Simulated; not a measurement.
# SbAs: one candidate of a structure search, part 2 of 3

The task: take a trial cell of SbAs to zero force and stress.

DFT PBE+D3(BJ), scalar-relativistic, plane waves, PAW. The steps go on from the part before.

### 4 Relaxation on the finer mesh

The end of the coarse run is the new start.

Input file input.yaml:

```yaml
crystal:
  lattice:
    - [3.8337873331, 2.6e-09, 0.0]
    - [-1.9168936688, 3.3201572219, 0.0]
    - [0.0, 0.0, 35.82189184]
  atoms:
    - { symbol: Sb, position: [0.0, 0.0, 0.2002696162] }
    - { symbol: Sb, position: [0.0, 0.0, 0.3859640784] }
    - { symbol: As, position: [0.3333333333, 0.6666666667, 0.2425606802] }
    - { symbol: As, position: [0.3333333333, 0.6666666667, 0.3436730144] }
  periodic: [true, true, false]
basis:
  ecutwfc: 420
kpoints:
  mp_grid: { grid: [12, 12, 1] }
hamiltonian:
  xc: pbe
  dispersion: d3bj
scf:
  occupations: { method: gaussian, width: 0.02 }
output:
  forces: true
  stress: true
  eigenvalues: true
  write_density: true
  write_potential: true
  elf: true
  volumetric_format: npy
relax:
  adjacent_minimum: "off"
  f_tol: 0.01
  max_steps: 80
  cell: { stress_2d_tol: 0.02 }
```

On the command line:

```sh
$ dft run input.yaml --threads 1 --pin off --max-ram 2048MiB --backend cpu --events-out ev --progress --plain --runs-dir out
```

The program printed:

```text
Warning: crystal.periodic: the lattice vector that does not repeat stood 0.000° off the slab's normal, 35.822 Å along it as the deck builds it. The run solves the slab on a vector along the normal, 37.104 Å long, with every atom where it was (on the deck's vector they left 29.17 Å outside them, and the widest stretch free of ions among them is 3.62 Å). A fractional position that the run reports is one of the run's cell, which starts as this one, and not of the deck's: it goes into a deck with that cell's vectors. The slab on that cell runs as it stands in a deck that lists each atom with its symbol and moment, types crystal.periodic and leaves out crystal.checkpoint, crystal.saddle_side, crystal.structure_sha256, crystal.space_group, crystal.setting, crystal.reduce_to_primitive, crystal.supercell, crystal.defects and each atom's wyckoff. Where those keys changed the vectors of the plane, lay the indices of each lattice_plane and lattice_line anew on these rows. Along the normal they count this vector already. An outside_sphere can name other atoms there (type this run's as sites). In the order of the run's atom list the slab is: crystal.lattice: [[3.8337873331, 2.6e-9, 0.0], [-1.9168936688, 3.3201572219, 0.0], [0.0, -0.0, 37.10385388043074]]; position: [0.0, 0.0, 0.19335017201915056]; position: [0.0, 0.0, 0.37262877099303554]; position: [0.33333333330000003, 0.6666666667, 0.234180052529367]; position: [0.33333333330000003, 0.6666666667, 0.331798890482819];
Warning: RAYON_NUM_THREADS=1 ignored (pool sized by the plan → 1); use --threads N
crystal.periodic: the lattice vector that does not repeat stood 0.000° off the slab's normal, 35.822 Å along it as the deck builds it. The run solves the slab on a vector along the normal, 37.104 Å long, with every atom where it was (on the deck's vector they left 29.17 Å outside them, and the widest stretch free of ions among them is 3.62 Å). A fractional position that the run reports is one of the run's cell, which starts as this one, and not of the deck's: it goes into a deck with that cell's vectors. The slab on that cell runs as it stands in a deck that lists each atom with its symbol and moment, types crystal.periodic and leaves out crystal.checkpoint, crystal.saddle_side, crystal.structure_sha256, crystal.space_group, crystal.setting, crystal.reduce_to_primitive, crystal.supercell, crystal.defects and each atom's wyckoff. Where those keys changed the vectors of the plane, lay the indices of each lattice_plane and lattice_line anew on these rows. Along the normal they count this vector already. An outside_sphere can name other atoms there (type this run's as sites). In the order of the run's atom list the slab is: crystal.lattice: [[3.8337873331, 2.6e-9, 0.0], [-1.9168936688, 3.3201572219, 0.0], [0.0, -0.0, 37.10385388043074]]; position: [0.0, 0.0, 0.19335017201915056]; position: [0.0, 0.0, 0.37262877099303554]; position: [0.33333333330000003, 0.6666666667, 0.234180052529367]; position: [0.33333333330000003, 0.6666666667, 0.331798890482819];
Engine: dft, x86_64-unknown-linux-gnu
Pseudopotentials: kind: paw
Pseudopotential: Sb, paw, valence charge 15, recommended cutoff 420 eV (normal), Sb.paw
Pseudopotential: As, paw, valence charge 15, recommended cutoff 420 eV (normal), As.paw
Functional definition: PBE
  parameter kappa = 0.804
  parameter beta = 0.06672455060314922
  exchange = pbe_x(kappa = kappa, mu = beta*pi^2/3)
  correlation = pbe_c(beta = beta)
Crystal: 4 atoms, lattice volume = 472.287 Å³
Basis set: ecut = 420 eV, 9185 PW (Γ), exchange–correlation on 54×54×500 points (8 copies of the dense FFT grid, shifted against one another)
Bands: 36, of which v1, the nominal top of the filled ones, is band 30 counted from 1 (29 counted from 0)
Symmetry: 12 space group operations
Space group: P-6m2 (ITA 187), of the structure as read, at distance tolerance 7.8e-5 Å
k-points: 19 of 144 (time reversal used)
Non-local potential: Sb, projectors of the file, l = 0: 2, l = 1: 2, l = 2: 2, l = 3: 2
Non-local potential: As, projectors of the file, l = 0: 2, l = 1: 2, l = 2: 3, l = 3: 1
PAW form: soft (Blöchl's): semilocal exchange-correlation on the pseudo side does not see the compensation charge
PAW one-centre angular grid: Sb, 590 points (default); XC on 64 Gauss nodes
PAW one-centre angular grid: As, 590 points (default); XC on 64 Gauss nodes
Initial density: superposition of atomic densities (neutral atoms: chi_scale 0, normalization atom), corrected by the library's trained network
Initial wavefunctions: pseudopotential atomic-orbital guess
Functional: x = pbe(κ = 0.804, μ = 0.2195149727645171), c = pbe(β = 0.06672455060314922)
SCF iter   1: F=—  HF=-22682.126142 eV  |F-HF|=—  |Δ(HF+E_count)|=         —  Δρ=1.16e-3  dr2=6.54e-2  ethr=1.77e-3  ⟨swp⟩=13.5  Hψ=3971  notcnv=0
preconditioner: auto → Resta (q_TF=auto, 1.934 Å⁻¹)  ε∞=1.9  [insulator: Δε(μ)=1.020 eV  Ē_g=8.005 eV  σ=0.020 eV  W_gap=1.00  n_scr=52 (ndim 8)  ℏωp=7.6 eV  f_vac=0.710  D(μ)=0.00/eV (n_scr^D=0)  ε∞_Penn≈1.9  vacuum switching on, ρ_ref=4.6e-3 e/Å³]
SCF iter   2: F=—  HF=-22682.131389 eV  |F-HF|=—  |Δ(HF+E_count)|=   5.25e-3  Δρ=1.79e-3  dr2=1.34e-1  ethr=1.09e-4  ⟨swp⟩=4.9  Hψ=1648  notcnv=0  defer=28
SCF iter   3: F=—  HF=-22682.116556 eV  |F-HF|=—  |Δ(HF+E_count)|=   1.48e-2  Δρ=3.59e-4  dr2=1.07e-3  ethr=1.09e-4  ⟨swp⟩=3.1  Hψ=913  notcnv=0  defer=28
SCF iter   4: F=—  HF=-22682.117662 eV  |F-HF|=—  |Δ(HF+E_count)|=   1.11e-3  Δρ=2.30e-4  dr2=2.85e-4  ethr=1.78e-6  ⟨swp⟩=3.1  Hψ=1479  notcnv=0  defer=28
SCF iter   5: F=—  HF=-22682.117543 eV  |F-HF|=—  |Δ(HF+E_count)|=   1.19e-4  Δρ=9.26e-5  dr2=4.82e-5  ethr=4.75e-7  ⟨swp⟩=2.0  Hψ=1239  notcnv=0  defer=28
SCF iter   6: F=—  HF=-22682.117527 eV  |F-HF|=—  |Δ(HF+E_count)|=   1.63e-5  Δρ=6.48e-5  dr2=3.27e-5  ethr=8.04e-8  ⟨swp⟩=3.0  Hψ=1263  notcnv=0  defer=28
SCF iter   7: F=—  HF=-22682.117519 eV  |F-HF|=—  |Δ(HF+E_count)|=   7.62e-6  Δρ=2.48e-5  dr2=4.61e-6  ethr=5.45e-8  ⟨swp⟩=3.0  Hψ=1105  notcnv=0  defer=28
SCF iter   8: F=—  HF=-22682.117518 eV  |F-HF|=—  |Δ(HF+E_count)|=   1.00e-6  Δρ=6.86e-6  dr2=3.23e-7  ethr=7.68e-9  ⟨swp⟩=2.1  Hψ=996  notcnv=0  defer=28
SCF iter   9: F=-22682.117518 eV  HF=-22682.117518 eV  |F-HF|=6.97e-9  |Δ(HF+E_count)|=   4.27e-8  Δρ=1.03e-6  dr2=1.05e-8  ethr=1.67e-10  ⟨swp⟩=21.9  Hψ=6151  notcnv=0
SCF 1 converged in 9 iterations: F = -22682.117518 eV  dr2 = 1.05e-8
relax step   1: F+E_penalty+E_count = -22682.11751795 eV  Δ(F+E_penalty+E_count) = +0.000e0 eV  max|allowed force component| = 2.917e-2 eV/Å  Δτ_max = 0.0000 Å  P = -0.228 N/m  Ω = 472.287 Å³  fix = [c, alpha, beta]  reactions: c -0.000 N/m  (9 SCF iters, dr2 threshold 1.00e-7 eV, accepted)
Crystal: 4 atoms, lattice volume = 469.286 Å³
Initial density: handed on by an earlier stage of this run
Initial wavefunctions: those handed on with the density
iter 1 solved again at ethr=4.49e-5 eV; its pass at ethr=3.10e-3 eV (dr2=2.70e-2 eV) is discarded
SCF iter   1: F=—  HF=-22682.113449 eV  |F-HF|=—  |Δ(HF+E_count)|=         —  Δρ=3.53e-3  dr2=2.78e-2  ethr=4.49e-5  ⟨swp⟩=3.2  Hψ=4126  notcnv=0
preconditioner: auto → Resta (q_TF=auto, 1.936 Å⁻¹)  ε∞=1.9  [insulator: Δε(μ)=1.092 eV  Ē_g=7.999 eV  σ=0.020 eV  W_gap=1.00  n_scr=52 (ndim 8)  ℏωp=7.7 eV  f_vac=0.705  D(μ)=0.00/eV (n_scr^D=0)  ε∞_Penn≈1.9  vacuum switching on, ρ_ref=4.6e-3 e/Å³]
SCF iter   2: F=—  HF=-22682.114441 eV  |F-HF|=—  |Δ(HF+E_count)|=   9.91e-4  Δρ=1.82e-3  dr2=9.19e-3  ethr=4.49e-5  ⟨swp⟩=3.0  Hψ=928  notcnv=0
SCF iter   3: F=—  HF=-22682.117443 eV  |F-HF|=—  |Δ(HF+E_count)|=   3.00e-3  Δρ=1.03e-3  dr2=2.16e-2  ethr=1.53e-5  ⟨swp⟩=4.2  Hψ=1409  notcnv=0  recentre
SCF iter   4: F=—  HF=-22682.115576 eV  |F-HF|=—  |Δ(HF+E_count)|=   1.87e-3  Δρ=1.40e-4  dr2=1.56e-4  ethr=1.53e-5  ⟨swp⟩=3.1  Hψ=954  notcnv=0
SCF iter   5: F=—  HF=-22682.115597 eV  |F-HF|=—  |Δ(HF+E_count)|=   2.09e-5  Δρ=3.88e-5  dr2=6.11e-6  ethr=2.60e-7  ⟨swp⟩=3.9  Hψ=1477  notcnv=0
SCF iter   6: F=—  HF=-22682.115578 eV  |F-HF|=—  |Δ(HF+E_count)|=   1.91e-5  Δρ=1.22e-5  dr2=9.24e-7  ethr=1.02e-8  ⟨swp⟩=2.7  Hψ=1344  notcnv=0
SCF iter   7: F=—  HF=-22682.115579 eV  |F-HF|=—  |Δ(HF+E_count)|=   6.58e-7  Δρ=3.83e-6  dr2=8.34e-8  ethr=1.54e-9  ⟨swp⟩=3.0  Hψ=1422  notcnv=0
SCF iter   8: F=-22682.115579 eV  HF=-22682.115579 eV  |F-HF|=4.51e-10  |Δ(HF+E_count)|=   1.07e-7  Δρ=1.39e-6  dr2=1.41e-8  ethr=8.86e-11  ⟨swp⟩=15.6  Hψ=5854  notcnv=0
SCF 2 converged in 8 iterations: F = -22682.115579 eV  dr2 = 1.41e-8
relax step   2: F+E_penalty+E_count = -22682.11557890 eV  Δ(F+E_penalty+E_count) = +1.939e-3 eV  max|allowed force component| = 9.096e-2 eV/Å  Δτ_max = 0.1246 Å  P = -0.147 N/m  Ω = 469.286 Å³  energy of the carried Pulay correction = +1.258e-4 eV  fix = [c, alpha, beta]  (8 SCF iters, dr2 threshold 5.32e-8 eV, rejected (line search))
Crystal: 4 atoms, lattice volume = 469.580 Å³
iter 1 solved again at ethr=1.70e-5 eV; its pass at ethr=3.10e-3 eV (dr2=1.02e-2 eV) is discarded
SCF iter   1: F=—  HF=-22682.118588 eV  |F-HF|=—  |Δ(HF+E_count)|=         —  Δρ=2.11e-3  dr2=1.05e-2  ethr=1.70e-5  ⟨swp⟩=2.9  Hψ=3946  notcnv=0
preconditioner: auto → Resta (q_TF=auto, 1.936 Å⁻¹)  ε∞=1.9  [insulator: Δε(μ)=1.082 eV  Ē_g=8.020 eV  σ=0.020 eV  W_gap=1.00  n_scr=52 (ndim 8)  ℏωp=7.7 eV  f_vac=0.706  D(μ)=0.00/eV (n_scr^D=0)  ε∞_Penn≈1.9  vacuum switching on, ρ_ref=4.7e-3 e/Å³]
SCF iter   2: F=—  HF=-22682.119001 eV  |F-HF|=—  |Δ(HF+E_count)|=   4.13e-4  Δρ=1.08e-3  dr2=4.88e-3  ethr=1.70e-5  ⟨swp⟩=2.5  Hψ=937  notcnv=0
SCF iter   3: F=—  HF=-22682.120140 eV  |F-HF|=—  |Δ(HF+E_count)|=   1.14e-3  Δρ=7.39e-4  dr2=1.13e-2  ethr=8.13e-6  ⟨swp⟩=3.6  Hψ=1206  notcnv=0  recentre
SCF iter   4: F=—  HF=-22682.119094 eV  |F-HF|=—  |Δ(HF+E_count)|=   1.05e-3  Δρ=1.85e-4  dr2=7.82e-5  ethr=8.13e-6  ⟨swp⟩=2.4  Hψ=915  notcnv=0
SCF iter   5: F=—  HF=-22682.119123 eV  |F-HF|=—  |Δ(HF+E_count)|=   2.88e-5  Δρ=2.85e-5  dr2=3.17e-6  ethr=1.30e-7  ⟨swp⟩=3.6  Hψ=1297  notcnv=0
SCF iter   6: F=—  HF=-22682.119111 eV  |F-HF|=—  |Δ(HF+E_count)|=   1.18e-5  Δρ=6.92e-6  dr2=3.43e-7  ethr=5.28e-9  ⟨swp⟩=2.7  Hψ=1356  notcnv=0
SCF iter   7: F=—  HF=-22682.119111 eV  |F-HF|=—  |Δ(HF+E_count)|=   1.83e-7  Δρ=2.32e-6  dr2=3.01e-8  ethr=5.71e-10  ⟨swp⟩=3.0  Hψ=1430  notcnv=0
SCF iter   8: F=—  HF=-22682.119111 eV  |F-HF|=—  |Δ(HF+E_count)|=   3.54e-8  Δρ=7.87e-7  dr2=4.80e-9  ethr=5.02e-11  ⟨swp⟩=3.0  Hψ=1436  notcnv=0
SCF iter   9: F=—  HF=-22682.119111 eV  |F-HF|=—  |Δ(HF+E_count)|=   6.58e-9  Δρ=1.58e-7  dr2=2.24e-10  ethr=8.00e-12  ⟨swp⟩=2.9  Hψ=1335  notcnv=0
SCF iter  10: F=—  HF=-22682.119111 eV  |F-HF|=—  |Δ(HF+E_count)|=  2.36e-10  Δρ=3.80e-8  dr2=6.38e-12  ethr=1.00e-12  ⟨swp⟩=2.7  Hψ=932  notcnv=0
SCF iter  11: F=-22682.119111 eV  HF=-22682.119111 eV  |F-HF|=3.64e-11  |Δ(HF+E_count)|=    0.00e0  Δρ=1.04e-8  dr2=1.25e-12  ethr=1.00e-12  ⟨swp⟩=10.3  Hψ=3808  notcnv=0
SCF 3 converged in 11 iterations: F = -22682.119111 eV  dr2 = 1.25e-12
relax step   3: F+E_penalty+E_count = -22682.11911123 eV  Δ(F+E_penalty+E_count) = -1.593e-3 eV  max|allowed force component| = 3.803e-3 eV/Å  Δτ_max = 0.0515 Å  P = -0.015 N/m  Ω = 469.580 Å³  energy of the carried Pulay correction = +1.134e-4 eV  fix = [c, alpha, beta]  reactions: c -0.000 N/m  (11 SCF iters, accepted)
[... 13 lines left out ...]
relax step   4: F+E_penalty+E_count = -22682.11915599 eV  Δ(F+E_penalty+E_count) = -4.476e-5 eV  max|allowed force component| = 1.362e-2 eV/Å  Δτ_max = 0.0110 Å  P = -0.002 N/m  Ω = 469.328 Å³  energy of the carried Pulay correction = +1.240e-4 eV  fix = [c, alpha, beta]  reactions: c -0.000 N/m  (9 SCF iters, accepted)
[... 9 lines left out ...]
relax step   5: F+E_penalty+E_count = -22682.11916892 eV  Δ(F+E_penalty+E_count) = -1.293e-5 eV  max|allowed force component| = 2.180e-4 eV/Å  Δτ_max = 0.0016 Å  P = +0.001 N/m  Ω = 469.487 Å³  energy of the carried Pulay correction = +1.173e-4 eV  fix = [c, alpha, beta]  reactions: c +0.000 N/m  (5 SCF iters, dr2 threshold 1.16e-8 eV, accepted)
Initial wavefunctions: pseudopotential atomic-orbital guess (no wavefunctions were taken with the density)
iter 1 solved again at ethr=7.36e-7 eV; its pass at ethr=3.10e-3 eV (dr2=4.42e-4 eV) is discarded
SCF iter   1: F=—  HF=-22682.119080 eV  |F-HF|=—  |Δ(HF+E_count)|=         —  Δρ=2.80e-6  dr2=1.80e-8  ethr=7.36e-7  ⟨swp⟩=5.4  Hψ=6419  notcnv=0
eigensolver tolerance schedule: the retry pair's looser diagonalisation over-reported the residual by 24597.40 of it (diagonalisation noise at an unbounded share of the residual, at the tolerance the schedule requests for it); recorded, not acted on — ethr = c·dr2/N_el stays at c = 1.0e-1
SCF iter   2: F=—  HF=-22682.119056 eV  |F-HF|=—  |Δ(HF+E_count)|=   2.35e-5  Δρ=1.68e-6  dr2=1.89e-8  ethr=2.99e-11  ⟨swp⟩=5.6  Hψ=2488  notcnv=0
SCF iter   3: F=—  HF=-22682.119056 eV  |F-HF|=—  |Δ(HF+E_count)|=   2.94e-9  Δρ=9.16e-7  dr2=7.79e-9  ethr=2.99e-11  ⟨swp⟩=2.1  Hψ=1261  notcnv=0
SCF iter   4: F=—  HF=-22682.119056 eV  |F-HF|=—  |Δ(HF+E_count)|=   1.15e-9  Δρ=6.39e-7  dr2=9.31e-9  ethr=1.30e-11  ⟨swp⟩=2.9  Hψ=1315  notcnv=0
SCF iter   5: F=—  HF=-22682.119056 eV  |F-HF|=—  |Δ(HF+E_count)|=  4.26e-10  Δρ=1.91e-7  dr2=1.21e-10  ethr=1.30e-11  ⟨swp⟩=2.2  Hψ=769  notcnv=0
SCF iter   6: F=—  HF=-22682.119056 eV  |F-HF|=—  |Δ(HF+E_count)|=  1.06e-10  Δρ=4.25e-8  dr2=1.21e-11  ethr=1.00e-12  ⟨swp⟩=2.3  Hψ=908  notcnv=0
SCF iter   7: F=-22682.119056 eV  HF=-22682.119056 eV  |F-HF|=1.67e-10  |Δ(HF+E_count)|=  1.46e-11  Δρ=9.75e-9  dr2=8.82e-13  ethr=1.00e-12  ⟨swp⟩=9.6  Hψ=4267  notcnv=0
SCF 6 converged in 7 iterations: F = -22682.119056 eV  dr2 = 8.82e-13
relax step   6: F+E_penalty+E_count = -22682.11905601 eV  Δ(F+E_penalty+E_count) = +1.129e-4 eV  max|allowed force component| = 2.198e-4 eV/Å  Δτ_max = 0.0000 Å  P = +0.001 N/m  Ω = 469.487 Å³  fix = [c, alpha, beta]  reactions: c +0.000 N/m  stress off target by 1.02e-3 N/m on what of the cell is left free  SCF on the basis re-selected at this cell (its energy is not comparable with the rows above)  (7 SCF iters)
basis re-selected at this cell: Δ(F+E_penalty+E_count) = +1.129e-4 eV, ΔP = +0.000 N/m vs the last step (what re-selecting the basis moved, of the pressure what is left beyond the Pulay correction that the steps carried, after the strain that the cell walked since its last selection, with what the two solves' SCF thresholds leave and, on support functions, any second-order correction that the steps lacked; it is no measure of the basis error at this ecutwfc). This SCF's stress stands 1.02e-3 N/m from its target on what of the cell is left free (relax.cell.stress_2d_tol is 2.00e-2 N/m) and its largest allowed force component is 2.20e-4 eV/Å (relax.f_tol is 1.00e-2 eV/Å): within both
SCF converged after 7 iterations
Free energy (F): -22682.119056 eV
Harris-Foulkes:  -22682.119056 eV  (|F-HF|=1.67e-10)
Internal energy: -22682.119056 eV  (E = F + TS)
E sigma→0 (E₀):  -22682.119056 eV
Fermi energy:    -4.315807 eV
--- Per-component energies (eV) ---
  E_band       = -1661.580056
  E_kinetic    = 617.851439
  E_local      = -165144.199667  (includes V_loc(G=0)·N_el)
  E_nonlocal   = -617.129267
  E_hartree    = 82176.713016
  E_xc         = -434.079083
  E_vxc        = -348.949905  (∫ρ·V_xc dr)
  E_paw        = -12819.685891  (= ΣΔE_a)
  E_vpaw       = -522.578673  (= ΣTr[D̂ρ^β])
  E_aug_tail   = 0.000013  (compensation charges beyond the density's cutoff)
  E_ewald      = 73539.492386
  E_disp       = -1.082002  (pairwise vdW)
  E_smearing   = -0.000000  (= −TS)
  E_closure    = -0.000000  (closes the sum)
  Σ components = -22682.119056   (vs F -22682.119056, Δ=0.00e0)
--- Forces (eV/Å), atoms counted from 1 ---
  atom   1  Sb     0.00000000    -0.00000000     0.00021979
  atom   2  Sb     0.00000000    -0.00000000    -0.00021979
  atom   3  As    -0.00000000     0.00000000    -0.00020626
  atom   4  As    -0.00000000     0.00000000     0.00020626
  max |Σ_I F_I| component: 3.12e-17 eV/Å
--- 2D stress c σ (N/m, compression-positive) ---
        0.001025       0.000000       0.000000
        0.000000       0.001025       0.000000
        0.000000       0.000000       0.000000
  P = ½ c Tr σ = 0.0010 N/m
--- Band table (eV; the first three rows and the last of 19) ---
  k-point 0: bands = ["-39.9334", "-39.9334", "-39.9334", "-39.9334", "-39.9149", "-39.9149", "-39.9146", "-39.9146", "-39.9063", "-39.9049", "-33.4181", "-33.4181", "-33.4181", "-33.4181", "-33.3455", "-33.3455", "-33.3455", "-33.3455", "-33.3278", "-33.3278", "-17.4386", "-17.3697", "-11.9193", "-11.5755", "-6.1594", "-5.0150", "-4.9269", "-4.9269", "-4.8548", "-4.8548", "-3.1984", "-2.7389", "-1.6028", "-1.6028", "-1.5186", "-1.5186"]
  k-point 1: bands = ["-39.9334", "-39.9334", "-39.9333", "-39.9332", "-39.9149", "-39.9149", "-39.9146", "-39.9146", "-39.9062", "-39.9048", "-33.4183", "-33.4183", "-33.4168", "-33.4168", "-33.3462", "-33.3462", "-33.3456", "-33.3456", "-33.3271", "-33.3271", "-17.3561", "-17.2866", "-11.8983", "-11.5642", "-6.1352", "-5.7152", "-5.6492", "-5.1068", "-5.0367", "-4.9229", "-2.6182", "-2.2866", "-1.7981 (-1.7980°)", "-1.5959", "-1.4403", "-1.3431"]
  k-point 2: bands = ["-39.9333", "-39.9333", "-39.9328", "-39.9328", "-39.9150", "-39.9149", "-39.9147", "-39.9146", "-39.9060", "-39.9046", "-33.4189", "-33.4189", "-33.4134", "-33.4134", "-33.3482", "-33.3482", "-33.3461", "-33.3461", "-33.3252", "-33.3252", "-17.1121", "-17.0405", "-11.8698", "-11.5697", "-6.9896", "-6.8041", "-5.9658", "-5.5135", "-5.4468", "-4.8988", "-2.9067", "-2.6382", "-1.3445 (-1.3445°)", "-1.1360", "-1.0001", "-0.9584"]
  k-point 18: bands = ["-39.9320", "-39.9319", "-39.9319", "-39.9318", "-39.9153", "-39.9150", "-39.9150", "-39.9147", "-39.9048", "-39.9034", "-33.4123", "-33.4123", "-33.4064", "-33.4064", "-33.3538", "-33.3538", "-33.3516", "-33.3516", "-33.3163", "-33.3163", "-14.8919", "-14.7482", "-13.3925", "-13.3828", "-8.9121", "-8.8427", "-7.4338", "-6.7453", "-6.6874", "-6.5895", "-3.5217", "-3.0887", "-1.6614", "-0.9196", "-0.6509", "-0.1346"]
  ° read free of the cell's end (the report's vacuum.weakly_bound_levels)
--- Relaxed structure (5 steps of the walk, 4 accepted, 1 SCFs on fresh bases) ---
  F+E_penalty+E_count = -22682.11905601 eV   max|allowed force component| = 2.198e-4 eV/Å   (the final SCF, on the basis selected at the relaxed cell)
  cell:  # Å, volume = 469.4869 Å³
    - [3.8224069678328783, 2.5913229437990114e-9, 0.0]
    - [-1.9112034861605907, 3.3103015364502584, 0.0]
    - [0.0, 0.0, 37.10385388043074]
  atoms:
    - { symbol: Sb, position: [-1.850371707600889e-17, -1.8503717079240062e-17, 0.1922138216364702] }
    - { symbol: Sb, position: [-1.850371707600889e-17, -1.8503717079240062e-17, 0.3737651213757159] }
    - { symbol: As, position: [0.33333333333333337, 0.6666666666666667, 0.233201681366261] }
    - { symbol: As, position: [0.33333333333333337, 0.6666666666666667, 0.33277726164592497] }
```

Wall time 3.5 min (1 thread of Intel Xeon Platinum 8488C (Sapphire Rapids), shared host); peak memory 0.76 GiB.

The steps of the relaxation:

```tsv
step	energy from step 1 (eV/cell)	largest force component (eV/Å)	area (Å²)
1	0.0000	0.0292	12.729
2	0.0019	0.0910	12.648
3	-0.0016	0.0038	12.656
4	-0.0016	0.0136	12.649
5	-0.0017	0.0002	12.653
6	-0.0015	0.0002	12.653
```

Step 1 is the start. The plane-wave basis is chosen anew at step 6, where the geometry repeats and the energy can jump. Not accepted: step 2. The program itself set the box along c to 37.1 Å, to cut off the images.

```tsv
	before	after
a (Å)	3.834	3.822
b (Å)	3.834	3.822
γ (°)	120.0	120.0
area (Å²/atom)	3.18	3.16
thickness between outermost nuclei (Å)	6.65	6.74
shortest distance (Å)	2.682	2.680
layer group	p-6m2 (No. 78)	p-6m2 (No. 78)
```

Density in a lattice plane of the grid's cell (edges 3.82 and 37.10 Å, at 0.667 of the third edge), which holds As.

Ten even steps from '0' (0.00 e/Å³) to '9' (3.10 e/Å³):
```
000000
000000
000000
000000
000000
000000
000000
000000
000000
000000
000000
000000
027200
000000
029200
000001
000000
000000
000000
000000
```
Columns run along the first of these edges and rows up along the second, over one cell in 6 and 20 even steps from the bottom left corner. Atoms in the plane (fractional): As at (0.33, 0.23), As at (0.33, 0.33).

ELF in the same plane.

Ten even steps from ' ' (0.00) to '@' (0.80):
```
            
            
            
            
            
            
            
            
            
            
            
**..  ..**%%
####++####==
--@@@@@@--  
**@@%%@@**  
++**++**++==
==      ==##
            
            
            
```
Columns run along the first of these edges and rows up along the second, over one cell in 6 and 20 even steps from the bottom left corner. Atoms in the plane (fractional): As at (0.33, 0.23), As at (0.33, 0.33).

Both are smooth fields of the valence electrons: close to the nuclei they are not physical.

The highest ELF values outside the cores: 0.88 beside Sb, off the lines to its neighbours, 1.7 Å from Sb; 0.82 beside As, off the lines to its neighbours, 1.1 Å from As; 0.73 on the As–Sb line, 1.2 Å from As.

(Continued in part 3 of 3.)
